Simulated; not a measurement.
**SiS2: short molecular dynamics**

Aim: for SiS2, run short molecular dynamics at set temperatures.

Computed with an electronic-structure code (DFT PBE, scalar-relativistic, plane waves, PAW, unless a step's input says otherwise).

### 1 Starting point

The structure is tetragonal, space group I-42d (No. 122). Conventional cell: a = 5.420 Å, b = 5.420 Å, c = 8.718 Å, α = 90.00°, β = 90.00°, γ = 90.00°. Si (site symmetry -4) has 4 S at 2.13 Å as nearest neighbours. S (site symmetry 2) has 2 Si at 2.13 Å as nearest neighbours.

As a file:

```cif
data_structure
_symmetry_space_group_name_H-M 'I-42d'
_symmetry_Int_Tables_number 122
_cell_length_a 5.4200
_cell_length_b 5.4200
_cell_length_c 8.7180
_cell_angle_alpha 90.000
_cell_angle_beta 90.000
_cell_angle_gamma 90.000
_cell_volume 256.10
loop_
_atom_site_label
_atom_site_type_symbol
_atom_site_symmetry_multiplicity
_atom_site_Wyckoff_symbol
_atom_site_fract_x
_atom_site_fract_y
_atom_site_fract_z
_atom_site_occupancy
Si1 Si 4 a 0.00000 0.00000 0.00000 1
S1 S 8 d 0.22720 0.25000 0.12500 1
```

The structure comes from the Crystallography Open Database.

### 2 Probe: one point at the start

Contents of input.yaml:

```yaml
crystal:
  lattice:
    - [-2.71, 2.71, 4.359]
    - [2.71, -2.71, 4.359]
    - [2.71, 2.71, -4.359]
  atoms:
    - { symbol: Si, position: [0.0, 0.0, 0.0] }
    - { symbol: Si, position: [0.75, 0.25, 0.5] }
    - { symbol: S, position: [0.375, 0.3522, 0.4772] }
    - { symbol: S, position: [0.6478, 0.125, 0.0228] }
    - { symbol: S, position: [0.875, 0.8978, 0.5228] }
    - { symbol: S, position: [0.1022, 0.625, 0.9772] }
basis:
  ecutwfc: 420
kpoints:
  mp_grid: { grid: [6, 6, 6] }
hamiltonian:
  xc: pbe
scf:
  occupations: { method: gaussian, width: 0.1 }
output:
  forces: true
  stress: true
  eigenvalues: true
```

The run is started by

```sh
dft run input.yaml --threads 4 --pin off --max-ram 5120MiB --backend cpu --events-out ev --progress --plain --runs-dir out
```

What it wrote, cut to the lines that bear on the results:

```text
Warning: RAYON_NUM_THREADS=4 ignored (pool sized by the plan → 4); use --threads N
[...]
Pseudopotentials: kind: paw
Pseudopotential: Si, paw, valence charge 4, recommended cutoff 420 eV (normal), Si.paw
Pseudopotential: S, paw, valence charge 6, recommended cutoff 420 eV (normal), S.paw
Functional definition: PBE
[...]
Crystal: 6 atoms, lattice volume = 128.052 Å³
Basis set: ecut = 420 eV, 2495 PW (Γ), exchange–correlation on 80×80×80 points (8 copies of the dense FFT grid, shifted against one another)
Bands: 22, of which v1, the nominal top of the filled ones, is band 16 counted from 1 (15 counted from 0)
Symmetry: 8 space group operations
Space group: I-42d (ITA 122), of the structure as read, at distance tolerance 5.0e-5 Å
k-points: 30 of 216 (time reversal used)
[...]
SCF iter   1: F=—  HF=-4883.560893 eV  |F-HF|=—  |Δ(HF+E_count)|=         —  Δρ=1.23e-3  dr2=1.11e-3  ethr=1.77e-3  ⟨swp⟩=7.5  Hψ=3984  notcnv=0
[...]
SCF iter   6: F=-4883.559824 eV  HF=-4883.559824 eV  |F-HF|=2.82e-11  |Δ(HF+E_count)|=   5.59e-8  Δρ=1.01e-6  dr2=1.33e-9  ethr=3.03e-10  ⟨swp⟩=5.7  Hψ=2996  notcnv=0
[...]
SCF converged after 6 iterations
Free energy (F): -4883.559824 eV
[...]
E sigma→0 (E₀):  -4883.559824 eV
Fermi energy:    5.570220 eV
[...]
--- Forces (eV/Å), atoms counted from 1 ---
  atom   1  Si    -0.00000000     0.00000000    -0.00000000
  atom   2  Si    -0.00000000     0.00000000    -0.00000000
  atom   3  S      0.22906170     0.00000000     0.00000000
  atom   4  S     -0.00000000    -0.22906170     0.00000000
  atom   5  S     -0.22906170     0.00000000     0.00000000
  atom   6  S     -0.00000000     0.22906170     0.00000000
[...]
--- Stress (GPa, compression-positive) ---
        3.598542       0.000000       0.000000
       -0.000000       3.598542      -0.000000
        0.000000      -0.000000       3.045942
  P = ⅓ Tr σ = 3.4143 GPa (34.143 kbar)
--- Band table (eV; the first three rows and the last of 30) ---
  k-point 0: bands = ["-10.2861", "-7.8326", "-7.8326", "-7.3422", "-4.3291", "-0.8319", "-0.8319", "-0.2272", "-0.0411", "0.6959", "2.1297", "2.5713", "2.5713", "3.6211", "3.6211", "3.9525", "7.0482", "8.2448", "8.3504", "9.7050", "9.7050"]
[...]
```

Wall time 1.3 s (4 threads of an x86-64 CPU, shared host); peak memory 0.45 GiB.

The cell is taken as given, not relaxed at this level.

### 3 Reference: the perfect supercell

Contents of input.yaml:

```yaml
crystal:
  lattice:
    - [2.71, 2.71, -4.359]
    - [5.42, -5.42, 0.0]
    - [-8.13, -2.71, -4.359]
  atoms:
    - { symbol: Si, position: [0.3333333333, 0.3333333333, 0.6666666667] }
    - { symbol: Si, position: [0.6666666667, 0.6666666667, 0.3333333333] }
    - { symbol: Si, position: [0.0, 0.0, 0.0] }
    - { symbol: Si, position: [0.1666666667, 0.9166666667, 0.3333333333] }
    - { symbol: Si, position: [0.5, 0.25, 0.0] }
    - { symbol: Si, position: [0.8333333333, 0.5833333333, 0.6666666667] }
    - { symbol: S, position: [0.3257333333, 0.2007333333, 0.4242666667] }
    - { symbol: S, position: [0.6590666667, 0.5340666667, 0.0909333333] }
    - { symbol: S, position: [0.9924, 0.8674, 0.7576] }
    - { symbol: S, position: [0.8409333333, 0.9431333333, 0.4090666667] }
    - { symbol: S, position: [0.1742666667, 0.2764666667, 0.0757333333] }
    - { symbol: S, position: [0.5076, 0.6098, 0.7424] }
    - { symbol: S, position: [0.6742666667, 0.0492666667, 0.0757333333] }
    - { symbol: S, position: [0.0076, 0.3826, 0.7424] }
    - { symbol: S, position: [0.3409333333, 0.7159333333, 0.4090666667] }
    - { symbol: S, position: [0.8257333333, 0.4735333333, 0.4242666667] }
    - { symbol: S, position: [0.1590666667, 0.8068666667, 0.0909333333] }
    - { symbol: S, position: [0.4924, 0.1402, 0.7576] }
  symmetry: { detect: false }
basis:
  ecutwfc: 420
kpoints:
  mp_grid: { grid: [2, 2, 2], shift: [0.5, 0.5, 0.5] }
hamiltonian:
  xc: pbe
scf:
  occupations: { method: gaussian, width: 0.1 }
output:
  forces: true
  stress: true
  eigenvalues: true
```

The run is started by

```sh
dft run input.yaml --threads 4 --pin off --max-ram 5120MiB --backend cpu --events-out ev --progress --plain --runs-dir out
```

What it wrote, cut to the lines that bear on the results:

```text
Warning: RAYON_NUM_THREADS=4 ignored (pool sized by the plan → 4); use --threads N
[...]
[... 4 set-up lines as earlier in the session ...]
[...]
Crystal: 18 atoms, lattice volume = 384.155 Å³
Basis set: ecut = 420 eV, 7501 PW (Γ), exchange–correlation on 80×108×144 points (8 copies of the dense FFT grid, shifted against one another)
Bands: 66, of which v1, the nominal top of the filled ones, is band 48 counted from 1 (47 counted from 0)
Symmetry: 1 space group operations
k-points: 4 of 8 (time reversal used)
[...]
SCF iter   1: F=—  HF=-14650.743422 eV  |F-HF|=—  |Δ(HF+E_count)|=         —  Δρ=1.21e-3  dr2=3.36e-3  ethr=1.77e-3  ⟨swp⟩=9.8  Hψ=1376  notcnv=0
[...]
SCF iter   7: F=-14650.738974 eV  HF=-14650.738974 eV  |F-HF|=9.09e-12  |Δ(HF+E_count)|=   3.22e-8  Δρ=6.83e-7  dr2=3.63e-9  ethr=1.04e-10  ⟨swp⟩=8.8  Hψ=959  notcnv=0
[...]
SCF converged after 7 iterations
Free energy (F): -14650.738974 eV
[...]
E sigma→0 (E₀):  -14650.738974 eV
Fermi energy:    5.780663 eV
[...]
--- Forces (eV/Å), atoms counted from 1 ---
  atom   1  Si    -0.01300084     0.00245763    -0.00614447
  atom   2  Si    -0.01300595     0.00245207    -0.00614629
  atom   3  Si    -0.01300542     0.00245356    -0.00614373
  atom   4  Si     0.00160478    -0.01303161    -0.00574269
  atom   5  Si     0.00160361    -0.01303147    -0.00573940
  atom   6  Si     0.00160965    -0.01302775    -0.00574158
  atom   7  S      0.23101132     0.02099844     0.00092381
  atom   8  S      0.23101214     0.02099908     0.00092742
[...]
--- Stress (GPa, compression-positive) ---
        3.525539       0.078665       0.029994
        0.078665       3.519298       0.036393
        0.029994       0.036393       3.045751
  P = ⅓ Tr σ = 3.3635 GPa (33.635 kbar)
--- Band table (eV) ---
[...]
```

Run time: 1.8 s. Hardware: 4 threads of an x86-64 CPU, shared host; peak memory 0.79 GiB.

### 4 Dynamics at 200 K

62 steps of 6 fs with a Langevin thermostat and barostat, velocities drawn for 200 K, at 1.00 times the reference volume, target pressure 2 GPa.

Edit input.yaml of step 3 so:

```diff
@@ -24,3 +24,2 @@
     - { symbol: S, position: [0.4924, 0.1402, 0.7576] }
-  symmetry: { detect: false }
 basis:
@@ -32,3 +31,5 @@
 scf:
-  occupations: { method: gaussian, width: 0.1 }
+  occupations: { method: fermi_dirac, width: 0.02 }
+  lower_state_search: "off"
+  convergence: { dr2_threshold: 1.0e-07 }
 output:
@@ -36,2 +37,10 @@
   stress: true
-  eigenvalues: true
+md:
+  timestep: 6.0
+  n_steps: 62
+  ensemble: npt_langevin
+  temperature: 200.0
+  initial_velocities: maxwell_boltzmann
+  seed: 75232
+  friction: 0.005
+  pressure: 2.0
```

The run is started by

```sh
dft run input.yaml --threads 4 --pin off --max-ram 5120MiB --backend cpu --events-out ev --progress --plain --runs-dir out
```

What it wrote, cut to the lines that bear on the results:

```text
Warning: md: disabling space-group detection — thermal motion breaks the input geometry's symmetry, so no spatial operation reduces the k-mesh or symmetrises the density; time reversal is kept, so that k and −k are solved as one point where they differ and the mesh holds both, and exact [...]
Warning: md.ensemble: scf.convergence.dr2_threshold = 1e-7 eV (the SCF's general default) is looser than the 9e-8 eV advised for a trajectory that moves its cell on the stress, at its friction, temperature and timestep (5e-9 eV for each atom of the cell: 18). What an SCF threshold leaves [...]
Warning: RAYON_NUM_THREADS=4 ignored (pool sized by the plan → 4); use --threads N
[...]
[... 4 set-up lines as earlier in the session ...]
[...]
Crystal: 18 atoms, lattice volume = 384.155 Å³
Basis set: ecut = 420 eV (smoothed over ±3.0 %; plane waves to 437.0 eV, density to 1747.9 eV), 7955 PW (Γ), exchange–correlation on 80×108×144 points (8 copies of the dense FFT grid, shifted against one another)
[...]
k-points: 4 of 8 (time reversal used)
[...]
SCF iter   1: F=—  HF=-14650.743608 eV  |F-HF|=—  |Δ(HF+E_count)|=         —  Δρ=1.21e-3  dr2=3.30e-3  ethr=1.77e-3  ⟨swp⟩=7.8  Hψ=1303  notcnv=0
[...]
md step     0: t =     0.00 fs  T =   188.9 K  F+E_penalty+E_count = -14650.73895386 eV  E_kin = 0.439484 eV  conserved = -14645.60661805 eV  P_inst = 3.4856 GPa  V = 384.1552 Å³  selection 1  (6 SCF iters)
[...]
md step     5: t =    30.00 fs  T =   141.4 K  F+E_penalty+E_count = -14650.60037612 eV  E_kin = 0.328890 eV  conserved = -14645.59991262 eV  P_inst = 2.4091 GPa  V = 385.9745 Å³  selection 1  (5 SCF iters)
[...]
md step    10: t =    60.00 fs  T =   106.7 K  F+E_penalty+E_count = -14650.49223384 eV  E_kin = 0.248288 eV  conserved = -14645.59974472 eV  P_inst = 1.4871 GPa  V = 388.1880 Å³  selection 1  (7 SCF iters)
[...]
md step    15: t =    90.00 fs  T =   161.3 K  F+E_penalty+E_count = -14650.50381227 eV  E_kin = 0.375396 eV  conserved = -14645.59894865 eV  P_inst = 2.6940 GPa  V = 389.3319 Å³  selection 1  (6 SCF iters)
[...]
md step    18: t =   108.00 fs  T =   153.1 K  F+E_penalty+E_count = -14650.45941477 eV  E_kin = 0.356205 eV  conserved = -14645.59501187 eV  P_inst = 2.3658 GPa  V = 390.0410 Å³  selection 1  (6 SCF iters)
md step    19: t =   114.00 fs  T =   156.0 K  F+E_penalty+E_count = -14650.43710052 eV  E_kin = 0.362857 eV  conserved = -14645.59607481 eV  P_inst = 2.2596 GPa  V = 390.2072 Å³  selection 1  (5 SCF iters)
```

### 5 The log goes on: dynamics (npt_langevin) at 200 K, volume x 1.0

The log, continued, cut to the lines that bear on the results:

```text
md step    20: t =   120.00 fs  T =   174.7 K  F+E_penalty+E_count = -14650.45756036 eV  E_kin = 0.406450 eV  conserved = -14645.59866298 eV  P_inst = 2.0661 GPa  V = 390.3195 Å³  selection 1  (6 SCF iters)
[...]
md step    30: t =   180.00 fs  T =   202.1 K  F+E_penalty+E_count = -14650.48338510 eV  E_kin = 0.470160 eV  conserved = -14645.60170468 eV  P_inst = 2.0123 GPa  V = 387.6827 Å³  selection 1  (7 SCF iters)
[...]
md step    40: t =   240.00 fs  T =   178.2 K  F+E_penalty+E_count = -14650.36136254 eV  E_kin = 0.414718 eV  conserved = -14645.60229927 eV  P_inst = 1.8817 GPa  V = 387.1634 Å³  selection 1  (7 SCF iters)
[...]
md step    50: t =   300.00 fs  T =   187.0 K  F+E_penalty+E_count = -14650.38179456 eV  E_kin = 0.435053 eV  conserved = -14645.60104002 eV  P_inst = 1.5766 GPa  V = 389.1262 Å³  selection 1  (7 SCF iters)
[...]
  atom   4  Si    -0.62493248     0.20401631    -0.27833944
  atom   5  Si     0.60448393    -0.49920988    -0.29788057
  atom   6  Si    -0.42924023     0.74939789     0.73249639
  atom   7  S      0.13084200    -0.37578331     0.20609925
  atom   8  S     -0.42716350     0.21778377     0.06087680
[...]
--- Stress (GPa, compression-positive) ---
        1.600098      -0.446550       0.505280
       -0.446550       2.070414       0.137614
        0.505280       0.137614       1.737031
  P = ⅓ Tr σ = 1.8025 GPa (18.025 kbar)
--- MD trajectory: 62 steps, t = 0.0 → 372.0 fs ---
  final state: T = 186.5 K   F+E_penalty+E_count = -14650.48816479 eV   E_kin = 0.433884 eV
  conserved energy: peak-to-peak 1.871e-2 eV (1.039e-3 eV/atom) over 372.0 fs
  cell: V = 392.0129 Å³ at the end; means of 63 rows, the approach among them: V = 388.3511 Å³, P_inst = 2.0924 GPa
  mean static stress (GPa): xx 1.9586  yy 2.0106  zz 1.9852  yz 0.0233  xz 0.1228  xy -0.0104
  the result is of one more SCF, on plane waves selected at the last cell: its energy does not rank with the rows'
```

It took 98 s on 4 threads of an x86-64 CPU, shared host; peak memory 0.9 GiB.

### 6 Traces and frames

Every 3 steps (energy changes from step 0; pressure with its kinetic part):

```csv
time (fs),T (K),potential (meV/atom),pressure (GPa)
0.0,189,0.0,3.5
18.0,93,11.4,3.1
36.0,117,11.6,2.2
54.0,79,16.7,1.5
72.0,119,14.8,2.0
90.0,161,13.1,2.7
108.0,153,15.5,2.4
126.0,179,15.1,1.8
144.0,173,16.2,1.4
162.0,152,19.0,1.5
180.0,202,14.2,2.0
198.0,180,18.7,2.4
216.0,163,22.0,2.3
234.0,176,22.2,1.9
252.0,170,22.1,1.7
270.0,239,13.8,1.7
288.0,216,17.9,1.8
306.0,173,21.9,1.6
324.0,173,21.6,2.2
342.0,176,19.8,2.6
360.0,212,14.2,2.3
```

Frames as positions (Å) and forces (eV/Å):

```xyz
18
Lattice="2.717 2.717 -4.371 5.435 -5.435 0.000 -8.152 -2.717 -4.371" Properties=species:S:1:pos:R:3:forces:R:3 pbc="T T T" time_fs=246.0 T_K=166
Si   -2.502   -2.690   -4.311   -0.194   -0.366   -0.652
Si    2.881   -2.565   -4.414   -0.569   -0.079    0.002
Si    0.116    0.103   -0.018    0.270   -0.453    0.133
Si    2.809   -5.355   -2.208    0.153   -0.174   -0.407
Si    2.874    0.046   -2.188    0.405   -0.551   -0.104
Si    0.117   -2.655   -6.572    0.515    0.067    0.646
S    -1.291   -1.301   -3.335   -0.344    0.945    0.778
S     4.203   -1.445   -3.248   -0.432    1.508    0.597
S     1.363   -4.091   -7.537    0.157    0.146   -0.428
S     4.117   -3.887   -5.493    0.741   -0.101   -0.605
S     1.449   -1.191   -1.120    0.169    0.265    0.041
S    -1.093   -3.935   -5.355   -0.336    0.159   -0.093
S     1.621    1.464   -3.228    0.138   -0.285   -0.110
S    -3.810   -4.025   -3.299   -0.324   -0.184    0.169
S     1.634   -3.817   -3.212   -0.100   -0.869    0.109
S     1.506   -1.326   -5.509   -0.072   -0.372   -0.040
S     4.228   -4.130   -1.164   -0.056    0.132    0.218
S    -3.906   -1.493   -5.393   -0.121    0.213   -0.254
18
Lattice="2.728 2.728 -4.389 5.457 -5.457 0.000 -8.185 -2.728 -4.389" Properties=species:S:1:pos:R:3:forces:R:3 pbc="T T T" time_fs=372.0 T_K=186
Si   -2.466   -2.657   -4.340   -0.246    0.479    0.349
Si    2.975   -2.636   -4.351   -0.268   -0.349    0.185
Si    0.227    0.104    0.095    0.631   -1.014    0.329
Si    3.054   -5.462   -2.090   -0.625    0.204   -0.278
Si    2.943    0.150   -2.084    0.604   -0.499   -0.298
Si    0.236   -2.721   -6.619   -0.429    0.749    0.733
S    -1.189   -1.244   -3.316    0.131   -0.376    0.206
S     4.196   -1.256   -3.232   -0.427    0.218    0.061
S     1.525   -3.983   -7.645    0.136   -0.596   -0.287
S     4.360   -3.944   -5.411   -0.050    0.334    0.019
S     1.703   -1.135   -0.964   -0.940   -0.145    0.386
S    -1.196   -3.857   -5.481    0.533   -0.756   -0.413
S     1.668    1.482   -3.122    0.465    0.420   -0.498
S    -3.713   -4.037   -3.279   -0.020    0.071    0.014
S     1.806   -4.115   -3.216    0.073    0.554   -0.154
S     1.492   -1.461   -5.441    0.699   -0.032    0.362
S     4.305   -4.170   -0.930   -0.214    0.449   -0.453
S    -3.858   -1.397   -5.347   -0.054    0.289   -0.263
```

Pair distribution functions g(r) over the second half, up to half the cell's height:

```
r (Å)  S-Si
 1.95   0.0
 2.05   2.0
 2.15  18.8
 2.25   1.5
 2.35   0.0
 2.45   0.0
 2.55   0.0
 2.65   0.0
 2.75   0.0
```

### 7 The last frame on a finer mesh

Contents of input.yaml:

```yaml
crystal:
  lattice:
    - [2.7283527241, 2.7283527241, -4.3885201196]
    - [5.4567054481, -5.4567054481, 0.0]
    - [-8.1850581722, -2.7283527241, -4.3885201196]
  atoms:
    - { symbol: Si, position: [0.3463836736, 0.3387634035, 0.642597659] }
    - { symbol: Si, position: [0.6817425287, 0.6690021799, 0.3097871966] }
    - { symbol: Si, position: [0.0058344563, 0.9975042452, 0.9725913284] }
    - { symbol: Si, position: [0.1704676589, 0.9332183427, 0.3058502102] }
    - { symbol: Si, position: [0.5055866008, 0.2406003854, 0.9693611113] }
    - { symbol: Si, position: [0.8536523696, 0.5982349634, 0.6545056653] }
    - { symbol: S, position: [0.3551420524, 0.2053149121, 0.4005425884] }
    - { symbol: S, position: [0.6705586995, 0.5324481284, 0.0658514294] }
    - { symbol: S, position: [0.0113070707, 0.8701326063, 0.7308172214] }
    - { symbol: S, position: [0.8473199708, 0.953658924, 0.3855764408] }
    - { symbol: S, position: [0.1811156281, 0.2792890926, 0.0385507577] }
    - { symbol: S, position: [0.523972947, 0.6063037539, 0.7250100561] }
    - { symbol: S, position: [0.6667060226, 0.0394539681, 0.0447518664] }
    - { symbol: S, position: [0.024712955, 0.3909972334, 0.7225211831] }
    - { symbol: S, position: [0.3475304851, 0.7352684806, 0.3853557423] }
    - { symbol: S, position: [0.8284519703, 0.4762564761, 0.4114288811] }
    - { symbol: S, position: [0.1494395535, 0.8077971163, 0.0623904299] }
    - { symbol: S, position: [0.4913430002, 0.1380448974, 0.727171998] }
basis:
  ecutwfc: 420
kpoints:
  mp_grid: { grid: [4, 4, 4] }
hamiltonian:
  xc: pbe
scf:
  occupations: { method: fermi_dirac, width: 0.02 }
output:
  forces: true
  stress: true
  eigenvalues: true
  populations: true
```

The run is started by

```sh
dft run input.yaml --threads 4 --pin off --max-ram 5120MiB --backend cpu --events-out ev --progress --plain --runs-dir out
```

What it wrote, cut to the lines that bear on the results:

```text
Warning: RAYON_NUM_THREADS=4 ignored (pool sized by the plan → 4); use --threads N
[...]
[... 4 set-up lines as earlier in the session ...]
[...]
Crystal: 18 atoms, lattice volume = 392.013 Å³
Basis set: ecut = 420 eV, 7637 PW (Γ), exchange–correlation on 80×108×144 points (8 copies of the dense FFT grid, shifted against one another)
Bands: 66, of which v1, the nominal top of the filled ones, is band 48 counted from 1 (47 counted from 0)
[... 1 set-up line as earlier in the session ...]
Space group: P1 (ITA 1), of the structure as read, at distance tolerance 7.3e-5 Å
k-points: 36 of 64 (time reversal used)
[...]
  atom   5  Si     0.60302233    -0.49084557    -0.28711436
  atom   6  Si    -0.43273965     0.76501170     0.73675961
  atom   7  S      0.13384293    -0.40792398     0.20454924
  atom   8  S     -0.42996878     0.19879486     0.05568975
[...]
--- Stress (GPa, compression-positive) ---
        1.658362      -0.519487       0.484451
       -0.519487       2.151818       0.096045
        0.484451       0.096045       1.736677
  P = ⅓ Tr σ = 1.8490 GPa (18.490 kbar)
--- Band table (eV; the first three rows and the last of 36) ---
[...]
--- Löwdin populations: 18 sites ---
  site symbol       q [e]
     0     Si      3.2780
     1     Si      3.2986
     2     Si      3.3000
     3     Si      3.2903
     4     Si      3.2921
     5     Si      3.2846
     6      S      6.2239
     7      S      6.2470
     8      S      6.1858
     9      S      6.2292
    10      S      6.2305
    11      S      6.2387
    12      S      6.2198
    13      S      6.2265
    14      S      6.2632
    15      S      6.2379
    16      S      6.2006
    17      S      6.2376
  spilling = 0.015788 (of n_electrons = 96.000000)
```

It took 15 s on 4 threads of an x86-64 CPU, shared host; peak memory 1.3 GiB.

By site:

| atom | Löwdin electrons |
| --- | --- |
| Si1 | 3.28 |
| Si2 | 3.30 |
| Si3 | 3.30 |
| Si4 | 3.29 |
| Si5 | 3.29 |
| Si6 | 3.28 |
| S7 | 6.22 |
| S8 | 6.25 |
| S9 | 6.19 |
| S10 | 6.23 |
| S11 | 6.23 |
| S12 | 6.24 |
| S13 | 6.22 |
| S14 | 6.23 |
| S15 | 6.26 |
| S16 | 6.24 |
| S17 | 6.20 |
| S18 | 6.24 |

The Löwdin counts miss 1.52 of the 96 electrons, which the atomic orbitals do not span, so they are no charges.

Against the trajectory's mesh the free energy moves by +3.2 meV/atom and the forces by up to 0.036 eV/Å.

### 8 Results

```
                                                quantity               value
               mean temperature, second half (200 K run)  191 K, spread 23 K
                  mean pressure, second half (200 K run)             2.0 GPa
mean potential energy above the perfect cell (200 K run)         19 meV/atom
                    mean volume, second half (200 K run)       21.58 Å³/atom
       mean square move, first to last frame (200 K run)  S 0.01, Si 0.01 Å²
```

What this shows: Over the second half of the 200 K run the temperature averages 191 K, with a standard deviation of 23 K. The time step is on the long side for these atoms. The coarse mesh of the trajectory leaves force errors of up to 0.04 eV/Å. The trajectories are far too short for converged averages.
